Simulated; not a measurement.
# SnBr2 with a defect (La on a Sn site): a single-point run

Wanted: field gradients for SnBr2 with a defect (La on a Sn site).

Program: an electronic-structure code. Level of theory: DFT, PBE, plane-wave PAW, default files, scalar-relativistic. These are calculated values, not measurements.

## 1. The structure to begin with

The structure is monoclinic, space group Pm (No. 6). The conventional cell has a = 12.748 Å, b = 8.676 Å, c = 12.748 Å, α = 90.00°, β = 120.00°, γ = 90.00°. La (site symmetry m) is surrounded by 3 Br at 2.78 to 2.85 Å. Sn (site symmetry m) is surrounded by 3 Br at 2.78 to 2.85 Å. Around Sn (site symmetry 1) lie 3 Br at 2.78 to 2.85 Å. Only part of the 27 independent sites is listed.

The input asks for a charge of +1 e on the cell.

As a file:

```xyz
36
Lattice="12.7477 0.0000 0.0000 -6.3738 11.0398 0.0000 0.0000 0.0000 8.6764" Properties=species:S:1:pos:R:3 pbc="T T T"
La    1.4001    4.5308    1.0845
Sn    1.4001    4.5308    5.4227
Sn    1.7500    9.9870    1.0845
Sn    1.7500    9.9870    5.4227
Sn   -3.1501    7.5619    1.0845
Sn   -3.1501    7.5619    5.4227
Sn    4.9737    6.5090    3.2536
Sn    4.9737    6.5090    7.5918
Sn    4.6238    1.0528    3.2536
Sn    4.6238    1.0528    7.5918
Sn    9.5240    3.4780    3.2536
Sn    9.5240    3.4780    7.5918
Br    1.5024    2.6901    3.2536
Br    1.5024    2.6901    7.5918
Br    3.2930   10.9959    3.2536
Br    3.2930   10.9959    7.5918
Br   -4.7954    8.3937    3.2536
Br   -4.7954    8.3937    7.5918
Br    4.8715    8.3497    1.0845
Br    4.8715    8.3497    5.4227
Br    3.0809    0.0440    1.0845
Br    3.0809    0.0440    5.4227
Br   11.1692    2.6461    1.0845
Br   11.1692    2.6461    5.4227
Br    4.1631    4.2608    1.0845
Br    4.1631    4.2608    5.4227
Br    6.9761    1.4750    1.0845
Br    6.9761    1.4750    5.4227
Br    7.9823    5.3040    1.0845
Br    7.9823    5.3040    5.4227
Br    2.2107    6.7790    3.2536
Br    2.2107    6.7790    7.5918
Br   -0.6023    9.5649    3.2536
Br   -0.6023    9.5649    7.5918
Br   -1.6084    5.7358    3.2536
Br   -1.6084    5.7358    7.5918
```

## 2. The run

input.yaml reads:

```yaml
crystal:
  lattice:
    - [12.7476958468, 0.0, 0.0]
    - [-6.3738479234, 11.0398284431, 0.0]
    - [0.0, 0.0, 8.6763986]
  atoms:
    - { symbol: La, position: [0.31503709, 0.41040368, 0.125] }
    - { symbol: Sn, position: [0.31503709, 0.41040368, 0.625] }
    - { symbol: Sn, position: [0.58959632, 0.90463341, 0.125] }
    - { symbol: Sn, position: [0.58959632, 0.90463341, 0.625] }
    - { symbol: Sn, position: [0.09536659, 0.68496291, 0.125] }
    - { symbol: Sn, position: [0.09536659, 0.68496291, 0.625] }
    - { symbol: Sn, position: [0.68496291, 0.58959632, 0.375] }
    - { symbol: Sn, position: [0.68496291, 0.58959632, 0.875] }
    - { symbol: Sn, position: [0.41040368, 0.09536659, 0.375] }
    - { symbol: Sn, position: [0.41040368, 0.09536659, 0.875] }
    - { symbol: Sn, position: [0.90463341, 0.31503709, 0.375] }
    - { symbol: Sn, position: [0.90463341, 0.31503709, 0.875] }
    - { symbol: Br, position: [0.23968937, 0.24367048, 0.375] }
    - { symbol: Br, position: [0.23968937, 0.24367048, 0.875] }
    - { symbol: Br, position: [0.75632952, 0.99601889, 0.375] }
    - { symbol: Br, position: [0.75632952, 0.99601889, 0.875] }
    - { symbol: Br, position: [0.00398111, 0.76031063, 0.375] }
    - { symbol: Br, position: [0.00398111, 0.76031063, 0.875] }
    - { symbol: Br, position: [0.76031063, 0.75632952, 0.125] }
    - { symbol: Br, position: [0.76031063, 0.75632952, 0.625] }
    - { symbol: Br, position: [0.24367048, 0.00398111, 0.125] }
    - { symbol: Br, position: [0.24367048, 0.00398111, 0.625] }
    - { symbol: Br, position: [0.99601889, 0.23968937, 0.125] }
    - { symbol: Br, position: [0.99601889, 0.23968937, 0.625] }
    - { symbol: Br, position: [0.51955651, 0.38595207, 0.125] }
    - { symbol: Br, position: [0.51955651, 0.38595207, 0.625] }
    - { symbol: Br, position: [0.61404793, 0.13360444, 0.125] }
    - { symbol: Br, position: [0.61404793, 0.13360444, 0.625] }
    - { symbol: Br, position: [0.86639556, 0.48044349, 0.125] }
    - { symbol: Br, position: [0.86639556, 0.48044349, 0.625] }
    - { symbol: Br, position: [0.48044349, 0.61404793, 0.375] }
    - { symbol: Br, position: [0.48044349, 0.61404793, 0.875] }
    - { symbol: Br, position: [0.38595207, 0.86639556, 0.375] }
    - { symbol: Br, position: [0.38595207, 0.86639556, 0.875] }
    - { symbol: Br, position: [0.13360444, 0.51955651, 0.375] }
    - { symbol: Br, position: [0.13360444, 0.51955651, 0.875] }
total_charge: 1
kpoints:
  mp_grid: { grid: [2, 2, 2] }
scf:
  occupations: { method: fermi_dirac, width: 0.01 }
  max_iter: 100
hamiltonian:
  xc: pbe
  pseudopotentials: { kind: paw }
output:
  forces: true
  stress: true
  populations: true
  efg:
    quadrupole_moments_barn: { La: 0.206, Sn: -0.132, Br: 0.2579 }
    contact_densities: true
magnetization:
  spin_polarized: true
  initial_magnetization: 1
```

The run is started by

```bash
> dft run input.yaml --threads 4 --pin off --max-ram 8192MiB --backend cpu --events-out ev --progress --plain --runs-dir out
```

Standard output:

```text
Warning: where an SCF of this run starts from atoms to list the orders of its open shells, La (site 0, from 0) starts with 0.13 μB on its 4f shell, in the place of the 0.03 μB that the deck gives it: an open f shell starts with all that it can hold by Hund's first rule. To start from spheres of the given moment, type scf.initial_density.shell_occupations: []
Warning: RAYON_NUM_THREADS=4 ignored (pool sized by the plan → 4); use --threads N
La: projections on atomic orbitals take those of the free atom [Kr 4d10] 4f0 5s2 5p6 5d1 6s2, of charge +0.00 (hamiltonian.pseudopotentials.projection_atoms); the dataset's partial waves leave at most 1.9e-5 of an orbital's norm unspanned inside its sphere
Sn, La: output.efg is read without spin–orbit coupling, which moves field gradients at and beside such atoms by some per cent and up to a factor of two; PAW files take it under magnetization.noncollinear and magnetization.spin_orbit
Engine: dft, x86_64-unknown-linux-gnu
Pseudopotentials: kind: paw
Pseudopotential: La, paw, valence charge 11, recommended cutoff 420 eV (normal), La.paw
Pseudopotential: Sn, paw, valence charge 14, recommended cutoff 420 eV (normal), Sn.paw
Pseudopotential: Br, paw, valence charge 7, recommended cutoff 420 eV (normal), Br.paw
Functional definition: PBE
  parameter kappa = 0.804
  parameter beta = 0.06672455060314922
  exchange = pbe_x(kappa = kappa, mu = beta*pi^2/3)
  correlation = pbe_c(beta = beta)
Crystal: 36 atoms, lattice volume = 1221.050 Å³
Basis set: ecut = 420 eV, 23837 PW (Γ), exchange–correlation on 180×180×120 points (8 copies of the dense FFT grid, shifted against one another)
Bands: 203, of which v1, the nominal top of the filled ones, is band 166 counted from 1 (165 counted from 0)
Symmetry: 2 space group operations
Space group: Pm (ITA 6), of the structure as read, at distance tolerance 1.1e-4 Å
Magnetic group: BNS 6.18 (UNI 25), of the structure as read, at distance tolerance 1.1e-4 Å
k-points: 8
Non-local potential: La, projectors of the file, l = 0: 3, l = 1: 2, l = 2: 2, l = 3: 3
Non-local potential: Sn, projectors of the file, l = 0: 2, l = 1: 2, l = 2: 2, l = 3: 2
Non-local potential: Br, projectors of the file, l = 0: 2, l = 1: 2, l = 2: 2
PAW form: soft (Blöchl's): semilocal exchange-correlation on the pseudo side does not see the compensation charge
PAW one-centre angular grid: La, 590 points (default); XC on 64 Gauss nodes
PAW one-centre angular grid: Sn, 590 points (default); XC on 64 Gauss nodes
PAW one-centre angular grid: Br, 110 points (default); XC on 64 Gauss nodes
Initial density: superposition of atomic densities (chi_scale 0.1, normalization cell, long waves kept (reshape's long-wave potential 0.28 eV rms))
Starting moments: Σ|m| = 1 μB on 36 of 36 sites
Initial wavefunctions: pseudopotential atomic-orbital guess
Functional: x = pbe(κ = 0.804, μ = 0.2195149727645171), c = pbe(β = 0.06672455060314922)
SCF iter   1: F=—  HF=-139367.124163 eV  |F-HF|=—  |Δ(HF+E_count)|=         —  Δρ=1.38e-1 (↑1.36e-1 ↓1.38e-1)  dr2=1.98e3  dr2_m=1.33e-2  M=1.000 μB ∫|m|=1.029 μB  β_m=0.30  ethr=3.10e-3  ⟨swp⟩=6.1  Hψ=13016  notcnv=0
Mixer restart at iter 1: flushing history
preconditioner: auto → Kerker (q_TF=auto, 2.196 Å⁻¹)  [metal: Δε(μ)=0.002 eV  Ē_g=7.807 eV  σ=0.010 eV  W_gap=0.06  n_scr=228 (ndim 8)  ℏωp=15.5 eV  f_vac=0.063  D(μ)=61.69/eV (n_scr^D=584)]
spin=Collinear: Kerker preconditioning applied to the charge; magnetization (m = ρ↑ − ρ↓) channel mixes plain (no charge-response kernel on spin).
SCF iter   2: F=—  HF=-139384.643680 eV  |F-HF|=—  |Δ(HF+E_count)|=         —  Δρ=3.79e-2 (↑3.79e-2 ↓3.61e-2)  dr2=7.61e1  dr2_m=1.46e-2  M=0.000 μB ∫|m|=0.047 μB  β_m=0.30  ethr=3.10e-3  ⟨swp⟩=4.0  Hψ=9631  notcnv=0  defer=365
[... 2 lines left out ...]
spin=Collinear: Resta preconditioning applied to the charge; magnetization (m = ρ↑ − ρ↓) channel mixes plain (no charge-response kernel on spin).
[... 7 lines left out ...]
[... 120 lines left out ...]
            electrostatic potential = -4906.330823 V   contact ρ = 293245.938385 e/Å³   contact ρ_s (e/Å³): all electrons +0.000000, valence +0.000000
  atom  24  Br V_zz =   -19.944082   η = 0.4967   by run symmetry: allowed   C_q = -124.3712 MHz
            electrostatic potential = -4906.562952 V   contact ρ = 293246.508245 e/Å³   contact ρ_s (e/Å³): all electrons +0.000000, valence +0.000000
  atom  25  Br V_zz =    +3.931550   η = 0.2203   by run symmetry: allowed   C_q = +24.5171 MHz
            electrostatic potential = -4906.257374 V   contact ρ = 293243.306150 e/Å³   contact ρ_s (e/Å³): all electrons -0.000001, valence -0.000000
  atom  26  Br V_zz =   +16.117006   η = 0.2958   by run symmetry: allowed   C_q = +100.5056 MHz
            electrostatic potential = -4906.370636 V   contact ρ = 293245.437869 e/Å³   contact ρ_s (e/Å³): all electrons +0.000000, valence +0.000000
  atom  27  Br V_zz =   +15.194761   η = 0.4057   by run symmetry: allowed   C_q = +94.7544 MHz
            electrostatic potential = -4906.587185 V   contact ρ = 293245.146740 e/Å³   contact ρ_s (e/Å³): all electrons +0.000000, valence +0.000000
  atom  28  Br V_zz =   +15.315692   η = 0.3885   by run symmetry: allowed   C_q = +95.5086 MHz
            electrostatic potential = -4906.583662 V   contact ρ = 293245.183663 e/Å³   contact ρ_s (e/Å³): all electrons +0.000000, valence +0.000000
  atom  29  Br V_zz =   +14.141890   η = 0.4234   by run symmetry: allowed   C_q = +88.1887 MHz
            electrostatic potential = -4906.532869 V   contact ρ = 293245.153856 e/Å³   contact ρ_s (e/Å³): all electrons -0.000000, valence +0.000000
  atom  30  Br V_zz =   +13.789570   η = 0.4428   by run symmetry: allowed   C_q = +85.9917 MHz
            electrostatic potential = -4906.493943 V   contact ρ = 293245.246207 e/Å³   contact ρ_s (e/Å³): all electrons +0.000000, valence -0.000000
  atom  31  Br V_zz =   +11.678517   η = 0.2832   by run symmetry: allowed   C_q = +72.8272 MHz
            electrostatic potential = -4906.041487 V   contact ρ = 293244.358814 e/Å³   contact ρ_s (e/Å³): all electrons -0.000001, valence -0.000000
  atom  32  Br V_zz =   +11.678517   η = 0.2832   by run symmetry: allowed   C_q = +72.8272 MHz
            electrostatic potential = -4906.041487 V   contact ρ = 293244.358814 e/Å³   contact ρ_s (e/Å³): all electrons -0.000001, valence -0.000000
  atom  33  Br V_zz =   +15.891257   η = 0.3681   by run symmetry: allowed   C_q = +99.0978 MHz
            electrostatic potential = -4906.574659 V   contact ρ = 293245.086693 e/Å³   contact ρ_s (e/Å³): all electrons +0.000000, valence +0.000000
  atom  34  Br V_zz =   +15.891257   η = 0.3681   by run symmetry: allowed   C_q = +99.0978 MHz
            electrostatic potential = -4906.574659 V   contact ρ = 293245.086693 e/Å³   contact ρ_s (e/Å³): all electrons +0.000000, valence +0.000000
  atom  35  Br V_zz =   +12.348838   η = 0.7015   by run symmetry: allowed   C_q = +77.0073 MHz
            electrostatic potential = -4906.309031 V   contact ρ = 293244.578898 e/Å³   contact ρ_s (e/Å³): all electrons -0.000000, valence -0.000000
  atom  36  Br V_zz =   +12.348838   η = 0.7015   by run symmetry: allowed   C_q = +77.0073 MHz
            electrostatic potential = -4906.309031 V   contact ρ = 293244.578898 e/Å³   contact ρ_s (e/Å³): all electrons -0.000000, valence -0.000000
--- Band table (eV; the first three rows and the last of 16) ---
[... 4 lines left out ...]
--- Löwdin populations: 36 sites ---
  site symbol       q [e]    m [muB]
     0     La     10.3309     0.0000
     1     Sn     13.4553     0.0000
     2     Sn     13.4719    -0.0000
     3     Sn     13.4661    -0.0000
     4     Sn     13.4635    -0.0000
     5     Sn     13.4544    -0.0000
     6     Sn     13.4464     0.0000
     7     Sn     13.4464     0.0000
     8     Sn     13.4620    -0.0000
     9     Sn     13.4620    -0.0000
    10     Sn     13.4469     0.0000
    11     Sn     13.4469     0.0000
    12     Br      7.0982    -0.0000
    13     Br      7.0982    -0.0000
    14     Br      7.1924     0.0000
    15     Br      7.1924     0.0000
    16     Br      7.1829     0.0000
    17     Br      7.1829     0.0000
    18     Br      7.1815     0.0000
    19     Br      7.1769    -0.0000
    20     Br      7.1961     0.0000
    21     Br      7.1939     0.0000
    22     Br      7.1758    -0.0000
    23     Br      7.1955     0.0000
    24     Br      7.1275    -0.0000
    25     Br      7.2285     0.0000
    26     Br      7.2307     0.0000
    27     Br      7.2280     0.0000
    28     Br      7.2332     0.0000
    29     Br      7.2285    -0.0000
    30     Br      7.1923    -0.0000
    31     Br      7.1923    -0.0000
    32     Br      7.2320     0.0000
    33     Br      7.2320     0.0000
    34     Br      7.2383    -0.0000
    35     Br      7.2383    -0.0000
  spilling = 0.002949 (of n_electrons = 332.000000)
```

It took 62 s on 4 threads of an x86-64 CPU, shared host; peak memory 6.5 GiB.

## 3. Checking the result

The program finished normally, with warnings (given moment on shells, gradients without spin orbit, seeded moment not kept). Its log warns: «where an SCF of this run starts from atoms to list the orders of its open shells, La (site 0, from 0) starts with 0.13 μB on its 4f shell ...»

The suspect setting: magnetization.spin_polarized is true; magnetization.initial_magnetization is 1. The risk: unrealistic starting moment. The run ends with a total moment of 0.00 μB. It still converged here, which does not make the setting sound.

Run again and compare: delete magnetization.spin_polarized and magnetization.initial_magnetization (the default then holds).

## 4. Second run, to compare

Besides the cure, the input differs in scf.max_iter.

Edit input.yaml of step 2 so:

```diff
@@ -47,3 +47,2 @@
   occupations: { method: fermi_dirac, width: 0.01 }
-  max_iter: 100
 hamiltonian:
@@ -58,4 +57 @@
     contact_densities: true
-magnetization:
-  spin_polarized: true
-  initial_magnetization: 1
```

The run is started by

```bash
> dft run input.yaml --threads 4 --pin off --max-ram 8192MiB --backend cpu --events-out ev --progress --plain --runs-dir out
```

Excerpt of the output:

```text
[...]
Basis set: ecut = 420 eV, 23837 PW (Γ), exchange–correlation on 180×180×120 points (8 copies of the dense FFT grid, shifted against one another)
[...]
k-points: 8
[...]
SCF iter   1: F=—  HF=-139349.633530 eV  |F-HF|=—  |Δ(HF+E_count)|=         —  Δρ=4.16e-3  dr2=5.33e-1  ethr=1.77e-3  ⟨swp⟩=6.9  Hψ=6841  notcnv=0
preconditioner: auto → Resta (q_TF=auto, 2.196 Å⁻¹)  ε∞=4.3  [insulator: Δε(μ)=2.416 eV  Ē_g=8.711 eV  σ=0.010 eV  W_gap=1.00  n_scr=228 (ndim 8)  ℏωp=15.8 eV  f_vac=0.074  D(μ)=0.00/eV (n_scr^D=0)  ε∞_Penn≈4.3]
SCF iter   2: F=—  HF=-139349.496162 eV  |F-HF|=—  |Δ(HF+E_count)|=   1.37e-1  Δρ=1.42e-3  dr2=6.62e-2  ethr=1.61e-4  ⟨swp⟩=2.5  Hψ=3274  notcnv=0  defer=221
[...]
SCF iter   8: F=—  HF=-139349.471776 eV  |F-HF|=—  |Δ(HF+E_count)|=   3.05e-7  Δρ=3.62e-6  dr2=4.06e-7  ethr=5.13e-10  ⟨swp⟩=2.0  Hψ=2720  notcnv=0  defer=221
SCF iter   9: F=-139349.471776 eV  HF=-139349.471776 eV  |F-HF|=1.67e-8  |Δ(HF+E_count)|=   1.54e-8  Δρ=8.37e-7  dr2=1.58e-8  ethr=3.01e-11  ⟨swp⟩=11.2  Hψ=8712  notcnv=0
[...]
SCF converged after 9 iterations
Free energy (F): -139349.471776 eV
[...]
E sigma→0 (E₀):  -139349.471776 eV
Fermi energy:    4.700232 eV
[...]
  P = ⅓ Tr σ = 1.0158 GPa (10.158 kbar)
[...]
```

Run time: 23 s. Hardware: 4 threads of an x86-64 CPU, shared host; peak memory 5.3 GiB.

Site by site (atoms counted from 1): 13 of 27, those nearest the defect, the farthest of each element and the two largest gradients.

```csv
site,atoms,distance from the defect (Å),V_zz (10²¹ V/m²),η,C_Q (MHz)
La,1,0.00,5.44,0.76,27.1 (¹³⁹La)
Br25,25,2.78,3.93,0.22,24.5 (⁸¹Br)
Br13,"13, 14",2.85,15.33,0.84,95.6 (⁸¹Br)
Br31,"31, 32",3.23,11.68,0.28,72.8 (⁸¹Br)
Br23,23,3.52,-16.43,0.43,-102 (⁸¹Br)
Br35,"35, 36",3.90,12.35,0.70,77.0 (⁸¹Br)
Sn2,2,4.34,-7.21,0.49,–
Sn7,"7, 8",4.62,5.33,0.63,–
Br21,21,4.79,-19.45,0.51,-121 (⁸¹Br)
Br19,19,5.16,-20.8,0.51,-129 (⁸¹Br)
Br20,20,6.74,-21.0,0.51,-131 (⁸¹Br)
Sn4,4,6.98,-6.29,0.76,–
Br28,28,7.70,15.32,0.39,95.5 (⁸¹Br)
```

Conventions: |V_zz| ≥ |V_yy| ≥ |V_xx|, η = (V_xx − V_yy)/V_zz, C_Q = eQV_zz/h. Nuclear quadrupole moments: year-2017 set (Pyykkö). A dash under C_Q marks elements without a common quadrupolar isotope.

| run | ending | energy change | pressure (GPa) | gap (eV) | force (eV/Å) | cycles | time |
| --- | --- | --- | --- | --- | --- | --- | --- |
| first try | converged | 0.0 meV/atom | 1.0 | 2.33 | 1.09 | 12 | 62 s |
| second try | converged | 0 | 1.0 | 2.33 | 1.09 | 9 | 23 s |

## 5. Summary of results

| quantity | value |
| --- | --- |
| first try | converged, 12 SCF cycles |
| setting under test | spin_polarized true, initial_magnetization 1 |
| second try | converged, 9 SCF cycles |
| energy (zero set by the potentials) | -139349.4718 eV |
| pressure | 1.02 GPa |
| gap on the mesh | 2.33 eV |
| largest force | 1.093 eV/Å |
| largest V_zz in size | 21.0 × 10²¹ V/m² at Br20 |

Both runs end at the same energy: the doubtful setting did not spoil the result here, but it cost 12 cycles against 9. The largest force in the second run is 1.093 eV/Å, so the atoms are not at their relaxed places.

The gaps are Kohn-Sham values of a semilocal functional, not quasiparticle or optical gaps. Such gaps usually fall short of the measured ones.
